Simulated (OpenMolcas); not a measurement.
**Pt³⁺ among point charges: CASSCF and CASPT2 levels and susceptibility**

How does a field of 6 point charges split the states of Pt³⁺, and what χT follows?

Program: OpenMolcas 26.06. Level of theory: state-averaged CASSCF and CASPT2, spin-orbit coupling by RASSI with atomic mean-field integrals. These are calculated values, not measurements, unless marked.

### Step 1. The system

| Item | Value |
| --- | --- |
| Species | Pt³⁺ (platinum, Z = 78, 75 electrons) |
| Basis | ANO-RCC-VDZP [7s6p4d2f], 59 functions |
| Scalar Hamiltonian | DKH2, point nucleus |
| Inactive shells | 1s 2s 2p 3s 3p 3d 4s 4p 4d 4f 5s 5p |
| Active space | 7 electrons in 5 orbitals (5d) |
| Some configurations of this space | 5d⁷ |
| Orbitals | optimised for each spin and parity, averaged over all roots |

Outer shells as boxes (Hund's rule):

5d7
```
5d [↑↓][↑↓][↑ ][↑ ][↑ ]
```

The ion sits among 6 point charges of -1.5 e arranged as a trigonal antiprism (D3d), 2.32 Å from the ion, with a polar angle of 56.4° against the regular 54.74°.

The work runs as a chain of OpenMolcas steps in one folder; each step below is one input file. Labels, J, g values, rates, χT and fits are worked out afterwards by a script from the matrices that RASSI stores. The input lists half of the charges; inversion (Group=XYZ) makes the rest.

### Step 2. GATEWAY and SEWARD: basis and integrals

Input file a.inp:

```
&GATEWAY
Coord
1

Pt 0.0 0.0 0.0
Basis=ANO-RCC-VDZP
Group=XYZ
NoMove
AngMom=0.0 0.0 0.0
AMFI
XField
3 Angstrom 0
0.000000 1.931877 1.284621 -1.500000
1.673055 -0.965938 1.284621 -1.500000
1.673055 0.965938 -1.284621 -1.500000
&SEWARD
```

On the command line:

```
OMP_NUM_THREADS=1 MOLCAS_MEM=1689 MOLCAS_PROJECT=a pymolcas a.inp > a.log
```

Log:

```text
Basis set label: PT.ANO-RCC...7S6P4D2F.

      Electronic valence basis set:
      ------------------
      Associated Effective Charge  78.000000 au
      Associated Actual Charge     78.000000 au
      Nuclear Model: Point charge

      Shell  nPrim  nBasis  Cartesian Spherical Contaminant
         s      24       7        X
         p      21       6        X
         d      15       4                 X
         f      11       2                 X
                  Relativistic Douglas-Kroll-Hess integrals:
                    - DKH order of Hamiltonian: 2
                    - DKH order of Properties : 0
                  Atomic mean-field integrals
```

### Step 3. CASSCF: quartets of even parity, 10 roots

Input file a.inp:

```
&RASSCF
FileOrb=start.orb
Symmetry=1
Spin=4
nActEl=7 0 0
Inactive=15 19
Ras2=5 0
CIRoot=10 10 1
SDav=10
CIMx=300
Iter=120 100
PrWF=0.3
OrbListing=Nothing
MaxOrb=0
>>> COPY $Project.JobIph JOB001
```

start.orb holds the contracted functions of the basis, ordered by shell, or the orbitals of the step before.

Log:

```text
Wave function specifications:
      -----------------------------

      Number of closed shell electrons          68
      Number of electrons in active shells       7
      Max number of holes in RAS1 space          0
      Max nr of electrons in RAS3 space          0
      Number of inactive orbitals               34
      Number of active orbitals                  5
      Number of secondary orbitals              20
      Spin quantum number                      1.5
      State symmetry                             1
Orbital specifications:
      -----------------------

      Symmetry species                           1   2
                                                ag  au
      Frozen orbitals                            0   0
      Inactive orbitals                         15  19
      Active orbitals                            5   0
      RAS1 orbitals                              0   0
      RAS2 orbitals                              5   0
      RAS3 orbitals                              0   0
      Secondary orbitals                         7  13
      Deleted orbitals                           0   0
      Number of basis functions                 27  32
      Number of CSFs                            10
      Number of root(s) required                10
      Iter CI   SX   CI       RASSCF       Energy    max ROT     max BLB   max BLB  Level Ln srch  Step   QN
          iter iter root      energy       change     param      element    value   shift minimum  type update
 Nr of preliminary CI iterations:   1
      Total energies have been shifted. Add               -18000.00 au
        1   1    7    0  -399.83779062    0.00E+00   1.44E-01*  19  26 1  3.70E-01*  0.00   0.00    SX    NO
        2   1    6    0  -400.04363605   -2.06E-01*  3.87E-02   19  25 2  1.66E-01*  0.02   0.00    SX    NO
        3   1    6    0  -400.06249680   -1.89E-02*  2.43E-02   13  29 2  6.86E-02*  0.00   0.00    SX    NO
        4   1    6    0  -400.06766983   -5.17E-03*  1.45E-02   19  25 2  4.11E-02*  0.00   0.00    SX    NO
        5   1    6    0  -400.06932026   -1.65E-03*  5.21E-03   17  23 2 -2.33E-02*  0.00   0.63    QN   YES
        6   1    4    0  -400.07019307   -8.73E-04* -2.49E-04   13  29 2  6.96E-04*  0.00   1.03    QN   YES
        7   1    4    0  -400.07019392   -8.45E-07*  1.08E-04   18  21 1 -7.40E-05   0.00   1.03    QN   YES
        8   1    3    0  -400.07019393   -1.63E-08*  5.91E-05   18  21 1 -2.63E-05   0.00   1.51    QN   YES
        9   1    2    0  -400.07019394   -2.45E-09  -4.39E-07   10  26 2 -9.57E-07   0.00   1.01    QN   YES
      Convergence after  9 iterations
       10   1    2    0  -400.07019394    3.27E-11  -4.39E-07   15  21 1  1.58E-07   0.00   1.01    QN   YES
      Natural orbitals and occupation numbers for root  1
      sym 1:   1.035500   1.000000   1.964500   1.035500   1.964500
      Natural orbitals and occupation numbers for root  2
      sym 1:   1.035499   1.000000   1.964501   1.964501   1.035499
      Natural orbitals and occupation numbers for root  3
      sym 1:   1.001807   1.001807   1.000000   1.998193   1.998193
::    RASSCF root number  1 Total energy: -18400.10188557
::    RASSCF root number  2 Total energy: -18400.10188557
::    RASSCF root number  3 Total energy: -18400.10158515
::    RASSCF root number  4 Total energy: -18400.08500476
::    RASSCF root number  5 Total energy: -18400.08500475
::    RASSCF root number  6 Total energy: -18400.08314306
::    RASSCF root number  7 Total energy: -18400.06388049
::    RASSCF root number  8 Total energy: -18400.02832495
::    RASSCF root number  9 Total energy: -18400.02832492
::    RASSCF root number 10 Total energy: -18400.02290014
```

### Step 4. Reference wave functions, doublets of even parity, 40 roots

Input file a.inp:

```
&RASSCF
FileOrb=start.orb
Symmetry=1
Spin=2
nActEl=7 0 0
Inactive=15 19
Ras2=5 0
CIRoot=40 40 1
SDav=40
CIMx=300
Iter=120 100
PrWF=0.3
OrbListing=Nothing
MaxOrb=0
>>> COPY $Project.JobIph JOB002
```

Log:

```text
Wave function specifications:
      -----------------------------

      Number of closed shell electrons          68
      Number of electrons in active shells       7
      Max number of holes in RAS1 space          0
      Max nr of electrons in RAS3 space          0
      Number of inactive orbitals               34
      Number of active orbitals                  5
      Number of secondary orbitals              20
      Spin quantum number                      0.5
      State symmetry                             1
Orbital specifications:
      -----------------------

      Symmetry species                           1   2
                                                ag  au
      Frozen orbitals                            0   0
      Inactive orbitals                         15  19
      Active orbitals                            5   0
      RAS1 orbitals                              0   0
      RAS2 orbitals                              5   0
      RAS3 orbitals                              0   0
      Secondary orbitals                         7  13
      Deleted orbitals                           0   0
      Number of basis functions                 27  32
      Number of CSFs                            40
      Number of root(s) required                40
      Iter CI   SX   CI       RASSCF       Energy    max ROT     max BLB   max BLB  Level Ln srch  Step   QN
          iter iter root      energy       change     param      element    value   shift minimum  type update
 Nr of preliminary CI iterations:   1
      Total energies have been shifted. Add               -18000.00 au
        1   1    5    0  -399.97682430    0.00E+00  -4.57E-03   18  25 1 -9.05E-03*  0.00   0.00    SX    NO
        2   1    5    0  -399.97698171   -1.57E-04*  1.40E-03   17  25 2 -4.88E-03*  0.00   0.00    SX    NO
        3   1    5    0  -399.97699925   -1.75E-05*  8.78E-04   17  25 2  2.20E-03*  0.00   0.00    SX    NO
        4   1    5    0  -399.97700493   -5.68E-06*  5.01E-04   19  23 2 -1.40E-03*  0.00   0.00    SX    NO
        5   1    4    0  -399.97700690   -1.97E-06*  1.87E-04   17  25 2  8.09E-04*  0.00   0.63    QN   YES
        6   1    3    0  -399.97700794   -1.05E-06* -1.54E-06   18  21 2  1.35E-06   0.00   1.00    QN   YES
        7   1    2    0  -399.97700794    0.00E+00  -8.79E-07   18  21 1 -4.52E-07   0.00   0.29    QN   YES
      Convergence after  7 iterations
        8   1    2    0  -399.97700794    3.27E-11  -8.79E-07   17  22 2 -1.05E-07   0.00   0.29    QN   YES
      Natural orbitals and occupation numbers for root  1
      sym 1:   1.031645   1.926574   0.234206   1.923401   1.884174
      Natural orbitals and occupation numbers for root  2
      sym 1:   0.234432   1.899426   1.031182   1.896965   1.937995
      Natural orbitals and occupation numbers for root  3
      sym 1:   1.209928   0.947400   1.890465   1.249838   1.702370
::    RASSCF root number  1 Total energy: -18400.04310234
::    RASSCF root number  2 Total energy: -18400.04310233
::    RASSCF root number  3 Total energy: -18400.03061252
::    RASSCF root number  4 Total energy: -18400.03061251
::    RASSCF root number  5 Total energy: -18400.03018080
::    RASSCF root number  6 Total energy: -18400.02961236
::    RASSCF root number  7 Total energy: -18400.02961235
::    RASSCF root number  8 Total energy: -18400.02895549
::    RASSCF root number  9 Total energy: -18400.01921797
::    RASSCF root number 10 Total energy: -18400.01216261
::    RASSCF root number 11 Total energy: -18400.01090961
::    RASSCF root number 12 Total energy: -18400.01090960
::    RASSCF root number 13 Total energy: -18400.00537153
::    RASSCF root number 14 Total energy: -18400.00537153
::    RASSCF root number 15 Total energy: -18400.00368843
::    RASSCF root number 16 Total energy: -18400.00264247
::    RASSCF root number 17 Total energy: -18400.00143126
::    RASSCF root number 18 Total energy: -18400.00143126
::    RASSCF root number 19 Total energy: -18399.99616016
::    RASSCF root number 20 Total energy: -18399.99616016
::    RASSCF root number 21 Total energy: -18399.98811205
::    RASSCF root number 22 Total energy: -18399.98781207
::    RASSCF root number 23 Total energy: -18399.98781206
::    RASSCF root number 24 Total energy: -18399.98705110
::    RASSCF root number 25 Total energy: -18399.98705108
::    RASSCF root number 26 Total energy: -18399.98506777
::    RASSCF root number 27 Total energy: -18399.98485202
::    RASSCF root number 28 Total energy: -18399.98485201
::    RASSCF root number 29 Total energy: -18399.94392571
::    RASSCF root number 30 Total energy: -18399.94237957
```

(Continued in part 2 of 2.)

Of two timed runs behind this, the shorter took 4.1 s of wall time and the longer 11 s, on one thread of Arm Neoverse V1. The hosts were shared with other jobs, which can slow a run.
